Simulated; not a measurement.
# SiO2: stress in a strained cell, part 2 of 2

Aim: deform SiO2 (equal xx and yy strain of -1 %) and compute stress, forces and field gradients with LAPW, PAW and all-electron datasets made for the crystal.

DFT PBE; a database cell (COD). «Crystal datasets» are all-electron PAW datasets made for this crystal. The steps go on from the part before.

## 5. All-electron PAW on datasets made for the crystal

Input file input.yaml:

```yaml
crystal:
  lattice:
    - [-2.3503095, 2.3503095, 3.744]
    - [2.3503095, -2.3503095, 3.744]
    - [2.3503095, 2.3503095, -3.744]
  atoms:
    - { symbol: Si, position: [0.0, 0.0, 0.0] }
    - { symbol: Si, position: [0.75, 0.25, 0.5] }
    - { symbol: O, position: [0.99838, 0.625, 0.87338] }
    - { symbol: O, position: [0.375, 0.24838, 0.37338] }
    - { symbol: O, position: [0.75162, 0.125, 0.12662] }
    - { symbol: O, position: [0.875, 0.00162, 0.62662] }
kpoints:
  mp_grid: { grid: [7, 7, 7] }
scf:
  occupations: { method: fermi_dirac, width: 0.03 }
hamiltonian:
  xc: pbe
  pseudopotentials: { kind: all_electron, datasets: crystal }
output:
  forces: true
  stress: true
  eigenvalues: true
  efg: { contact_densities: true }
```

Started as:

```sh
$ dft run input.yaml --threads 2 --pin off --max-ram 6144MiB --backend cpu --events-out ev --progress --plain --runs-dir out
```

The program printed:

```text
hamiltonian.pseudopotentials.datasets: crystal makes datasets for this crystal and solves the spheres of its atoms anew in each pass: cutoff 560.0 eV, the density's 2800.0 eV; for an error of 0.50 meV an atom under PBE, 3.0 meV for the cell; an energy difference from a run of another recipe may be off by several times the error for the cell, under r2SCAN by more, where some 0.1 meV an atom stays at smaller errors; O in spheres of 0.847 Å, 6 of its electrons in bands; Si in spheres of 0.762 Å, 4 of its electrons in bands, 8 on its site; only band paths and densities of states list, in semicore columns, the levels of the semicore shells that are solved separately: 2s of Si, 2p of Si
Engine: dft
Pseudopotentials: kind: all_electron
Pseudopotential: Si, paw, valence charge 12, recommended cutoff 560 eV (normal), Koelling and Harmon's equation, gaussian nucleus
Pseudopotential: O, paw, valence charge 6, recommended cutoff 560 eV (normal), Koelling and Harmon's equation, gaussian nucleus
Functional definition: PBE
  parameter kappa = 0.804
  parameter beta = 0.06672455060314922
  exchange = pbe_x(kappa = kappa, mu = beta*pi^2/3)
  correlation = pbe_c(beta = beta)
Crystal: 6 atoms, lattice volume = 82.727 Å³
Basis set: ecut = 560 eV, 2479 PW (Γ), exchange–correlation on 90×90×90 points (8 copies of the dense FFT grid, shifted against one another)
Bands: 22, of which v1, the nominal top of the filled ones, is band 16 counted from 1 (15 counted from 0)
Symmetry: 8 space group operations
Space group: I-42d (ITA 122), of the structure as read, at distance tolerance 4.4e-5 Å
k-points: 40 of 343 (time reversal used)
Non-local potential: Si, projectors of the file, l = 0: 1, l = 1: 1
Non-local potential: O, projectors of the file, l = 0: 1, l = 1: 2
PAW form: soft (Blöchl's): semilocal exchange-correlation on the pseudo side does not see the compensation charge
PAW one-centre angular grid: Si, 110 points (default); XC on its mesh's 1805 points in the sphere
PAW one-centre angular grid: O, 110 points (default); XC on its mesh's 1889 points in the sphere
Initial density: superposition of atomic densities (neutral atoms: chi_scale 0, normalization atom)
Initial wavefunctions: pseudopotential atomic-orbital guess
Functional: x = pbe(κ = 0.804, μ = 0.2195149727645171), c = pbe(β = 0.06672455060314922)
iter 1 solved again at ethr=6.78e-2 eV; its pass at ethr=1.00e-1 eV (dr2=2.17e1 eV) is discarded
SCF iter   1: F=—  HF=-23990.746298 eV  |F-HF|=—  |Δ(HF+E_count)|=         —  Δρ=1.72e-1  dr2=2.10e1  ethr=6.78e-2  ⟨swp⟩=2.0  Hψ=5131  notcnv=0
preconditioner: auto → none  [insulator: Δε(μ)=8.101 eV  Ē_g=18.571 eV  σ=0.030 eV  W_gap=1.00  n_scr=14 (ndim 8)  ℏωp=23.1 eV  f_vac=0.083  D(μ)=0.00/eV (n_scr^D=0)  ε∞_Penn≈2.5]
SCF iter   2: F=—  HF=-23985.346084 eV  |F-HF|=—  |Δ(HF+E_count)|=    5.40e0  Δρ=7.98e-2  dr2=2.28e0  ethr=6.56e-2  ⟨swp⟩=3.8  Hψ=2610  notcnv=0  defer=1
iter 3 solved again at ethr=5.46e-4 eV; its pass at ethr=7.14e-3 eV (dr2=1.75e-1 eV) is discarded
SCF iter   3: F=—  HF=-23984.725211 eV  |F-HF|=—  |Δ(HF+E_count)|=   6.21e-1  Δρ=2.10e-2  dr2=1.72e-1  ethr=5.46e-4  ⟨swp⟩=3.1  Hψ=4233  notcnv=0  defer=10
SCF iter   4: F=—  HF=-23984.751521 eV  |F-HF|=—  |Δ(HF+E_count)|=   2.63e-2  Δρ=1.75e-3  dr2=2.24e-3  ethr=5.38e-4  ⟨swp⟩=4.0  Hψ=2027  notcnv=0  defer=7
SCF iter   5: F=—  HF=-23984.753097 eV  |F-HF|=—  |Δ(HF+E_count)|=   1.58e-3  Δρ=4.74e-4  dr2=1.38e-4  ethr=7.00e-6  ⟨swp⟩=4.5  Hψ=2534  notcnv=0  defer=27
SCF iter   6: F=—  HF=-23984.753103 eV  |F-HF|=—  |Δ(HF+E_count)|=   6.27e-6  Δρ=1.53e-4  dr2=7.30e-6  ethr=4.32e-7  ⟨swp⟩=3.2  Hψ=2112  notcnv=0  defer=8
SCF iter   7: F=—  HF=-23984.753117 eV  |F-HF|=—  |Δ(HF+E_count)|=   1.42e-5  Δρ=2.11e-5  dr2=2.34e-7  ethr=2.28e-8  ⟨swp⟩=3.1  Hψ=2113  notcnv=0  defer=4
SCF iter   8: F=-23984.753117 eV  HF=-23984.753117 eV  |F-HF|=2.51e-8  |Δ(HF+E_count)|=   1.32e-7  Δρ=7.40e-6  dr2=3.31e-8  ethr=7.32e-10  ⟨swp⟩=3.1  Hψ=2174  notcnv=0  defer=4
SCF 1 converged in 8 iterations: F = -23984.753114 eV  dr2 = 3.31e-8
  Residual-converged pass: ⟨swp⟩=4.0  Hψ=2232  notcnv=0  max |occ|·‖R‖ = 6.6e-6 eV (tolerance 6.7e-6 eV)  dr2=3.70e-8  dr2_onsite=1.96e-8  max |Δocc| = 0.0e0
SCF converged after 8 iterations
Free energy (F): -23984.753114 eV
Harris-Foulkes:  -23984.753114 eV  (|F-HF|=2.51e-8)
Internal energy: -23984.753114 eV  (E = F + TS)
E sigma→0 (E₀):  -23984.753114 eV
Past the cutoff: the bands carry plane waves up to 1.75 times it, of which those up to 1.5 times it add -0.000100 eV an atom, each by itself; the spheres take 0.000124 eV an atom off the energy for waves past 1.75 times it
By the cutoff:   a pressure is off by up to 0.006 GPa (1.2 times the spheres' own share and the shells' term, over an atom's volume, and 0.004 GPa: a bound that held against runs at twice the plane waves)
Past the cutoffs: a stress includes 0.0020 GPa for waves and charges beyond them, in addition to the slope of what the spheres take
In the spheres:  the bands' charges fall short by 1.3e-7 e at most (sound up to 1e-3), those of shells solved beside the bands by 2.0e-7 e (sound up to 5e-4)
Fermi energy:    5.095345 eV
--- Per-component energies (eV) ---
  The terms above E_closure are by the made datasets' own strengths, without shells solved beside the bands.
--- Forces (eV/Å), atoms counted from 1 ---
  atom   1  Si     0.00000000    -0.00000000     0.00000000
  atom   2  Si     0.00000000     0.00000000     0.00000000
  atom   3  O      0.00000000     0.41007650     0.00000000
  atom   4  O      0.41007650    -0.00000000     0.00000000
  atom   5  O     -0.00000000    -0.41007650     0.00000000
  atom   6  O     -0.41007650    -0.00000000     0.00000000
  max |Σ_I F_I| component: 9.45e-17 eV/Å
--- Stress (GPa, compression-positive) ---
        7.908980      -0.000000       0.000000
       -0.000000       7.908980       0.000000
       -0.000000       0.000000       5.512739
  P = ⅓ Tr σ = 7.1102 GPa (71.102 kbar)
  It holds what live shells' own plane waves past their cutoff add
--- PAW observables at the nuclei: V_zz in 10²¹ V/m², potentials from the cell's mean, atoms counted from 1 ---
  atom   1  Si V_zz =    -0.740549   η = 0.0000   by run symmetry: allowed
            electrostatic potential = -1354.240892 V   contact ρ = 12810.560501 e/Å³
  atom   2  Si V_zz =    -0.740549   η = 0.0000   by run symmetry: allowed
            electrostatic potential = -1354.240892 V   contact ρ = 12810.560501 e/Å³
  atom   3  O  V_zz =    +8.419607   η = 0.3268   by run symmetry: allowed
            electrostatic potential = -618.382785 V   contact ρ = 2154.352659 e/Å³
  atom   4  O  V_zz =    +8.419607   η = 0.3268   by run symmetry: allowed
            electrostatic potential = -618.382785 V   contact ρ = 2154.352664 e/Å³
  atom   5  O  V_zz =    +8.419607   η = 0.3268   by run symmetry: allowed
            electrostatic potential = -618.382785 V   contact ρ = 2154.352659 e/Å³
  atom   6  O  V_zz =    +8.419607   η = 0.3268   by run symmetry: allowed
            electrostatic potential = -618.382785 V   contact ρ = 2154.352664 e/Å³
--- Band table (eV; the first three rows and the last of 40) ---
  k-point 0: bands = ["-17.2187", "-15.0678", "-15.0194", "-15.0194", "-6.8608", "-3.3223", "-3.3223", "-3.0835", "-0.5248", "-0.1212", "0.5928", "0.5928", "0.6162", "0.9106", "1.9671", "1.9671", "8.1347", "10.7556", "13.4202", "13.4202"]
  k-point 1: bands = ["-17.1271", "-15.1591", "-15.0738", "-15.0348", "-6.6682", "-3.5359", "-3.2259", "-2.9414", "-0.6077", "-0.0317", "0.2909", "0.5265", "0.6093", "1.0437", "1.9253", "1.9339", "8.6184", "11.0868", "12.7692", "13.2843"]
  k-point 2: bands = ["-16.8642", "-15.5167", "-15.0951", "-15.0696", "-6.1465", "-3.9964", "-2.9799", "-2.7446", "-0.7810", "-0.1946", "0.1150", "0.2598", "0.7319", "1.2363", "1.8351", "1.8432", "9.7859", "11.8666", "12.2131", "12.7265"]
  k-point 39: bands = ["-16.3280", "-16.2325", "-15.0680", "-15.0507", "-4.9407", "-4.7234", "-2.7645", "-2.6981", "-0.6698", "-0.4007", "-0.1321", "0.2982", "0.4236", "0.6058", "1.7993", "1.8563", "11.2037", "11.2844", "11.6564", "11.8646"]
```

It took 14 s on 2 threads of Intel Xeon Platinum 8488C (Sapphire Rapids), shared host; peak memory 1 GiB.

This run gives: pressure 7.11 GPa; gap on the k mesh 6.17 eV (an odd mesh misses the zone boundary); largest force 0.410 eV/Å; Vzz Si1 -0.74 (η = 0.00), O3 8.42 (η = 0.33) (10²¹ V/m²).

## 6. Stress and forces compared

Stress (GPa, compression positive):

```csv
method,xx,yy,zz,yz,xz,xy
LAPW,7.91,7.91,5.51,0.00,0.00,0.00
PAW,7.92,7.92,5.53,0.00,0.00,0.00
crystal datasets,7.91,7.91,5.51,0.00,0.00,0.00
```

Forces (eV/Å):

```csv
atom,LAPW x,LAPW y,LAPW z,PAW x,PAW y,PAW z,crystal datasets x,crystal datasets y,crystal datasets z
Si1,0.000,0.000,0.000,0.000,0.000,0.000,0.000,0.000,0.000
Si2,0.000,0.000,0.000,0.000,0.000,0.000,0.000,0.000,0.000
O3,0.000,0.410,0.000,0.000,0.410,0.000,0.000,0.410,0.000
O4,0.410,0.000,0.000,0.410,0.000,0.000,0.410,0.000,0.000
O5,0.000,-0.410,0.000,0.000,-0.410,0.000,0.000,-0.410,0.000
O6,-0.410,0.000,0.000,-0.410,0.000,0.000,-0.410,0.000,0.000
```

| method | pressure (GPa) | gap on the k mesh (eV) | largest force (eV/Å) | Vzz Si1 (10²¹ V/m²) | Vzz O3 (10²¹ V/m²) | SCF cycles, all passes |
| --- | --- | --- | --- | --- | --- | --- |
| LAPW | 7.11 | 6.17 | 0.410 | – | – | 8 |
| PAW | 7.12 | 6.16 | 0.410 | -0.74 | 8.65 | 6 |
| crystal datasets | 7.11 | 6.17 | 0.410 | -0.74 | 8.42 | 8 |

## 7. Results

This closing draws on all 2 parts.

```
                                 quantity                                           value
                                 pressure  LAPW 7.11, PAW 7.12, crystal datasets 7.11 GPa
largest shear or deviatoric stress (LAPW)                                        1.60 GPa
```

**Reading.** The largest part of the stress beyond the pressure is 1.60 GPa in size, in the zz component; the atoms are carried along and not relaxed. No run of the undeformed cell stands beside it, so the pressure holds what the given cell had before the change. PAW: stress within 0.02 GPa of LAPW, forces within 1 meV/Å. Crystal datasets: stress within 0.01 GPa of LAPW, forces within 1 meV/Å.
